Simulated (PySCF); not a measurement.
# Er²⁴⁺, Er²⁵⁺: ionisation energy in even-tempered 18s12p9d4f4g

Aim: the ionisation energy of erbium from differences of total energies, at each level of theory, and how far each lands from the tabulated value where there is one.

The numbers are computed with PySCF 2.14.0 (unrestricted determinants in a Gaussian basis, no spin-orbit coupling in the energies), except any that are marked as measured or tabulated.

## 1. The atom as given

```
Element                                   : erbium (Z = 68)
Basis                                     : an even-tempered Gaussian basis (18 s from 1.6 bohr⁻², ratio 2.5; 12 p from 2.1 bohr⁻², ratio 2.5; 9 d from 2.1 bohr⁻², ratio 2.5; 4 f from 11 bohr⁻², ratio 2.7; 4 g from 17 bohr⁻², ratio 2.7)
Hamiltonian                               : the non-relativistic Hamiltonian (point nucleus)
State 1                                   : Er²⁴⁺: [Kr] 4d8, high-spin 3F determinant
State 2                                   : Er²⁵⁺: [Kr] 4d7, high-spin 4F determinant
Methods                                   : UHF, LDA, PBE, PBE0, r2SCAN, MP2
Core shells frozen in the correlated runs : outer shells: [Ar] 3d10 (for Er²⁴⁺)
```

Outer shells as boxes (Hund's rule):

Er24+ [Kr] 4d8
```
[Kr] core
4d [↑↓][↑↓][↑↓][↑ ][↑ ]
```

Er25+ [Kr] 4d7
```
[Kr] core
4d [↑↓][↑↓][↑ ][↑ ][↑ ]
```

The runs were made by one driver on top of PySCF. The scripts below sum up each run's settings (the driver also hands on starting orbitals that pick excited configurations, and frozen orbitals as a list rather than a count), and the logs come from the driver's own runs. The driver starts from symmetry-adapted Hartree-Fock orbitals, holds the occupation by maximum overlap and uses a logarithmic radial grid for functionals, so a plain start would take other cycles.

The driver's launch:

```sh
$ OMP_NUM_THREADS=2 python atomrun2.py TASK.json OUT
```

The integrals over 163 functions and the set-up took 2.9 s of CPU time.

## 2. Er²⁴⁺, method by method

UHF:

The input, input.py:

```python
from pyscf import gto, scf, dft, mp, cc
mol = gto.M(atom="Er 0 0 0", charge=24, spin=2, symmetry="D2h",
            basis=gto.etbs([(0, 18, 1.6, 2.5), (1, 12, 2.1, 2.5), (2, 9, 2.1, 2.5), (3, 4, 11, 2.7), (4, 4, 17, 2.7)]))
mf = scf.UHF(mol)
mf.irrep_nelec = {'Ag': (8, 6), 'B1g': (2, 2), 'B2g': (2, 2), 'B3g': (2, 2), 'B1u': (3, 3), 'B2u': (3, 3), 'B3u': (3, 3)}
mf.kernel()
```

Log:

```text
damping factor = 0
level_shift factor = 0
DIIS = <class 'pyscf.scf.diis.CDIIS'>
diis_start_cycle = 1
diis_space = 10
diis_damp = 0
SCF conv_tol = 1e-09
SCF conv_tol_grad = None
number electrons alpha = 23  beta = 21
cycle= 1 E= -12251.689086886  delta_E= -0.0119  |g|= 0.0583  |ddm|= 0.0413
cycle= 2 E= -12251.6892972581  delta_E= -0.00021  |g|= 0.00835  |ddm|= 0.00534
cycle= 3 E= -12251.6893017147  delta_E= -4.46e-06  |g|= 0.000236  |ddm|= 0.000887
cycle= 4 E= -12251.689301716  delta_E= -1.3e-09  |g|= 4.87e-05  |ddm|= 2.21e-05
cycle= 5 E= -12251.689301716  delta_E= -2.91e-11  |g|= 2.14e-06  |ddm|= 4.18e-06
converged SCF energy = -12251.689301716  <S^2> = 2.0012278  2S+1 = 3.0008184
```

Time after the integrals: 18 s (2 threads of Neoverse-N1, shared host).

The occupied shells:

| shell | electrons | mean orbital energy (eV) | spread (eV) | rms radius (bohr) |
| --- | --- | --- | --- | --- |
| 1s α | 1 | -54680.0 | 0 | 0.0258 |
| 1s β | 1 | -54679.9 | 0 | 0.0258 |
| 2s α | 1 | -9582.0 | 0 | 0.102 |
| 2s β | 1 | -9578.5 | 0 | 0.102 |
| 2p α | 3 | -9165.1 | 0 | 0.0883 |
| 2p β | 3 | -9161.7 | 0 | 0.0883 |
| 3s α | 1 | -2769.4 | 0 | 0.257 |
| 3s β | 1 | -2767.6 | 0 | 0.257 |
| 3p α | 3 | -2580.1 | 0 | 0.248 |
| 3p β | 3 | -2578.3 | 0 | 0.248 |
| 3d α | 5 | -2233.7 | 1.352 | 0.220 |
| 3d β | 5 | -2230.1 | 4.584 | 0.220 |
| 4s α | 1 | -1095.0 | 0 | 0.540 |
| 4s β | 1 | -1085.5 | 0 | 0.540 |
| 4p α | 3 | -1014.0 | 0 | 0.544 |
| 4p β | 3 | -1002.5 | 0 | 0.544 |
| 4d α | 5 | -866.63 | 2.924 | 0.548 |
| 4d β | 3 | -861.87 | 0 | 0.548 |

⟨S²⟩ = 2.001, ⟨L²⟩ = 12.02.

Spin-orbit constants on these orbitals (cm⁻¹; bare nucleus, screened nucleus, mean field): 4d 36370, 31030, 30090. To first order in LS coupling the lowest level has J = 4 and lies 5.60 eV below the centre of the term.

A non-relativistic calculation at this Z misses sizeable relativistic shifts. Spin-orbit coupling is strong in this species (close to jj coupling), so the high-spin LS determinant is a model state, not a physical level.

LDA:

input.py, as changed from the run before:

```diff
@@ -3,3 +3,3 @@
             basis=gto.etbs([(0, 18, 1.6, 2.5), (1, 12, 2.1, 2.5), (2, 9, 2.1, 2.5), (3, 4, 11, 2.7), (4, 4, 17, 2.7)]))
-mf = scf.UHF(mol)
+mf = dft.UKS(mol, xc="LDA,VWN")
 mf.irrep_nelec = {'Ag': (8, 6), 'B1g': (2, 2), 'B2g': (2, 2), 'B3g': (2, 2), 'B1u': (3, 3), 'B2u': (3, 3), 'B3u': (3, 3)}
```

Log:

```text
damping factor = 0
level_shift factor = 0
DIIS = <class 'pyscf.scf.diis.CDIIS'>
diis_start_cycle = 1
diis_space = 10
diis_damp = 0
SCF conv_tol = 1e-09
SCF conv_tol_grad = None
number electrons alpha = 23  beta = 21
XC functionals = LDA,VWN
    P. A. M. Dirac.,  Math. Proc. Cambridge Philos. Soc. 26, 376 (1930)
    F. Bloch.,  Z. Phys. 57, 545 (1929)
    S. H. Vosko, L. Wilk, and M. Nusair.,  Can. J. Phys. 58, 1200 (1980)
cycle= 1 E= -12245.889639937  delta_E= -0.0379  |g|= 0.0675  |ddm|= 0.147
cycle= 2 E= -12245.8896699249  delta_E= -3e-05  |g|= 0.00613  |ddm|= 0.00483
cycle= 3 E= -12245.8896703704  delta_E= -4.46e-07  |g|= 0.000449  |ddm|= 0.000659
cycle= 4 E= -12245.889670375  delta_E= -4.51e-09  |g|= 0.000133  |ddm|= 7.86e-05
cycle= 5 E= -12245.8896703752  delta_E= -2.86e-10  |g|= 1.87e-07  |ddm|= 1.44e-05
converged SCF energy = -12245.8896703752  <S^2> = 2.0000656  2S+1 = 3.0000438
```

Time after the integrals: 2.5 s (2 threads of Neoverse-N1, shared host).

PBE:

The input, input.py:

```python
from pyscf import gto, scf, dft, mp, cc
mol = gto.M(atom="Er 0 0 0", charge=24, spin=2, symmetry="D2h",
            basis=gto.etbs([(0, 18, 1.6, 2.5), (1, 12, 2.1, 2.5), (2, 9, 2.1, 2.5), (3, 4, 11, 2.7), (4, 4, 17, 2.7)]))
mf = dft.UKS(mol, xc="PBE")
mf.irrep_nelec = {'Ag': (8, 6), 'B1g': (2, 2), 'B2g': (2, 2), 'B3g': (2, 2), 'B1u': (3, 3), 'B2u': (3, 3), 'B3u': (3, 3)}
mf.kernel()
```

Log:

```text
damping factor = 0
level_shift factor = 0
DIIS = <class 'pyscf.scf.diis.CDIIS'>
diis_start_cycle = 1
diis_space = 10
diis_damp = 0
SCF conv_tol = 1e-09
SCF conv_tol_grad = None
number electrons alpha = 23  beta = 21
XC functionals = PBE
    J. P. Perdew, K. Burke, and M. Ernzerhof.,  Phys. Rev. Lett. 77, 3865 (1996)
    J. P. Perdew, K. Burke, and M. Ernzerhof.,  Phys. Rev. Lett. 78, 1396 (1997)
    J. P. Perdew, K. Burke, and M. Ernzerhof.,  Phys. Rev. Lett. 77, 3865 (1996)
    J. P. Perdew, K. Burke, and M. Ernzerhof.,  Phys. Rev. Lett. 78, 1396 (1997)
cycle= 1 E= -12253.2736202177  delta_E= -0.0224  |g|= 0.0297  |ddm|= 0.113
cycle= 2 E= -12253.2736384154  delta_E= -1.82e-05  |g|= 0.00506  |ddm|= 0.00498
cycle= 3 E= -12253.2736391627  delta_E= -7.47e-07  |g|= 0.00147  |ddm|= 0.000975
cycle= 4 E= -12253.2736391951  delta_E= -3.23e-08  |g|= 2.34e-05  |ddm|= 0.000148
cycle= 5 E= -12253.2736391951  delta_E= -3.64e-12  |g|= 5.21e-07  |ddm|= 2.4e-06
converged SCF energy = -12253.2736391951  <S^2> = 2.0001496  2S+1 = 3.0000998
```

Time after the integrals: 3.4 s (2 threads of Neoverse-N1, shared host).

PBE0:

The input, input.py:

```python
from pyscf import gto, scf, dft, mp, cc
mol = gto.M(atom="Er 0 0 0", charge=24, spin=2, symmetry="D2h",
            basis=gto.etbs([(0, 18, 1.6, 2.5), (1, 12, 2.1, 2.5), (2, 9, 2.1, 2.5), (3, 4, 11, 2.7), (4, 4, 17, 2.7)]))
mf = dft.UKS(mol, xc="PBE0")
mf.irrep_nelec = {'Ag': (8, 6), 'B1g': (2, 2), 'B2g': (2, 2), 'B3g': (2, 2), 'B1u': (3, 3), 'B2u': (3, 3), 'B3u': (3, 3)}
mf.kernel()
```

Log:

```text
damping factor = 0
level_shift factor = 0
DIIS = <class 'pyscf.scf.diis.CDIIS'>
diis_start_cycle = 1
diis_space = 10
diis_damp = 0
SCF conv_tol = 1e-09
SCF conv_tol_grad = None
number electrons alpha = 23  beta = 21
XC functionals = PBE0
    C. Adamo and V. Barone.,  J. Chem. Phys. 110, 6158 (1999)
    M. Ernzerhof and G. E. Scuseria.,  J. Chem. Phys. 110, 5029 (1999)
cycle= 1 E= -12253.5324552855  delta_E= -0.0141  |g|= 0.0266  |ddm|= 0.0837
cycle= 2 E= -12253.5324733375  delta_E= -1.81e-05  |g|= 0.00345  |ddm|= 0.00477
cycle= 3 E= -12253.5324736565  delta_E= -3.19e-07  |g|= 0.00109  |ddm|= 0.000606
cycle= 4 E= -12253.5324736752  delta_E= -1.87e-08  |g|= 3.65e-05  |ddm|= 0.000114
cycle= 5 E= -12253.5324736752  delta_E= -2e-11  |g|= 1.11e-06  |ddm|= 4.2e-06
converged SCF energy = -12253.5324736752  <S^2> = 2.0003212  2S+1 = 3.0002141
```

Time after the integrals: 6 s (2 threads of Neoverse-N1, shared host).

r2SCAN:

The input, input.py:

```python
from pyscf import gto, scf, dft, mp, cc
mol = gto.M(atom="Er 0 0 0", charge=24, spin=2, symmetry="D2h",
            basis=gto.etbs([(0, 18, 1.6, 2.5), (1, 12, 2.1, 2.5), (2, 9, 2.1, 2.5), (3, 4, 11, 2.7), (4, 4, 17, 2.7)]))
mf = dft.UKS(mol, xc="R2SCAN")
mf.irrep_nelec = {'Ag': (8, 6), 'B1g': (2, 2), 'B2g': (2, 2), 'B3g': (2, 2), 'B1u': (3, 3), 'B2u': (3, 3), 'B3u': (3, 3)}
mf.kernel()
```

Log:

```text
damping factor = 0
level_shift factor = 0
DIIS = <class 'pyscf.scf.diis.CDIIS'>
diis_start_cycle = 1
diis_space = 10
diis_damp = 0
SCF conv_tol = 1e-09
SCF conv_tol_grad = None
number electrons alpha = 23  beta = 21
XC functionals = R2SCAN
    J. W. Furness, A. D. Kaplan, J. Ning, J. P. Perdew, and J. Sun.,  J. Phys. Chem. Lett. 11, 8208-8215 (2020)
    J. W. Furness, A. D. Kaplan, J. Ning, J. P. Perdew, and J. Sun.,  J. Phys. Chem. Lett. 11, 9248-9248 (2020)
    J. W. Furness, A. D. Kaplan, J. Ning, J. P. Perdew, and J. Sun.,  J. Phys. Chem. Lett. 11, 8208-8215 (2020)
    J. W. Furness, A. D. Kaplan, J. Ning, J. P. Perdew, and J. Sun.,  J. Phys. Chem. Lett. 11, 9248-9248 (2020)
cycle= 1 E= -12253.9660914942  delta_E= -0.0125  |g|= 0.0295  |ddm|= 0.0872
cycle= 2 E= -12253.9661040551  delta_E= -1.26e-05  |g|= 0.0041  |ddm|= 0.002
cycle= 3 E= -12253.9661041967  delta_E= -1.42e-07  |g|= 0.000645  |ddm|= 0.000281
cycle= 4 E= -12253.9661042018  delta_E= -5.11e-09  |g|= 4.99e-05  |ddm|= 6.09e-05
cycle= 5 E= -12253.9661042019  delta_E= -5.46e-11  |g|= 3.49e-06  |ddm|= 7.21e-06
converged SCF energy = -12253.9661042019  <S^2> = 2.0004113  2S+1 = 3.0002742
```

It took 8.2 s on 2 threads of Neoverse-N1, shared host, the integrals not counted.

MP2 (outer shells):

The input, input.py:

```python
from pyscf import gto, scf, dft, mp, cc
mol = gto.M(atom="Er 0 0 0", charge=24, spin=2, symmetry="D2h",
            basis=gto.etbs([(0, 18, 1.6, 2.5), (1, 12, 2.1, 2.5), (2, 9, 2.1, 2.5), (3, 4, 11, 2.7), (4, 4, 17, 2.7)]))
mf = scf.UHF(mol)
mf.irrep_nelec = {'Ag': (8, 6), 'B1g': (2, 2), 'B2g': (2, 2), 'B3g': (2, 2), 'B1u': (3, 3), 'B2u': (3, 3), 'B3u': (3, 3)}
mf.kernel()
mp.UMP2(mf, frozen=14).kernel()
```

This step left no log, only its results.

Time after the integrals: 5.5 s (2 threads of Neoverse-N1, shared host).

With 16 electrons correlated, the MP2 correlation energy is -0.45930 hartree (-0.14186 same spin, -0.31745 opposite spin); the SCS form gives -0.42822. Largest pairs of shells: 4d-4d -0.2001, 4p-4d -0.1631, 4p-4p -0.0421, 4s-4d -0.0287, 4s-4p -0.0217.

Radial density 4πr²ρ of Er²⁴⁺ at UHF:

| r (bohr) | density | spin density |
| --- | --- | --- |
| 0.000420 | 0.470 | 0.000 |
| 0.000706 | 1.28 | 0.000 |
| 0.00119 | 3.39 | 0.000 |
| 0.00200 | 8.58 | 0.000 |
| 0.00336 | 20.2 | 0.000 |
| 0.00565 | 41.9 | 0.000 |
| 0.00951 | 70.7 | 0.000 |
| 0.0160 | 87.0 | 0.000 |
| 0.0269 | 79.3 | 0.012 |
| 0.0453 | 96.6 | 0.132 |
| 0.0761 | 117 | 0.812 |
| 0.128 | 94.7 | 1.888 |
| 0.215 | 94.6 | 0.212 |
| 0.362 | 39.9 | 3.075 |
| 0.609 | 31.2 | 3.686 |
| 1.02 | 0.927 | 0.128 |
| 1.72 | 0.000921 | 0.000 |

(Part 1 of 2 ends here.)
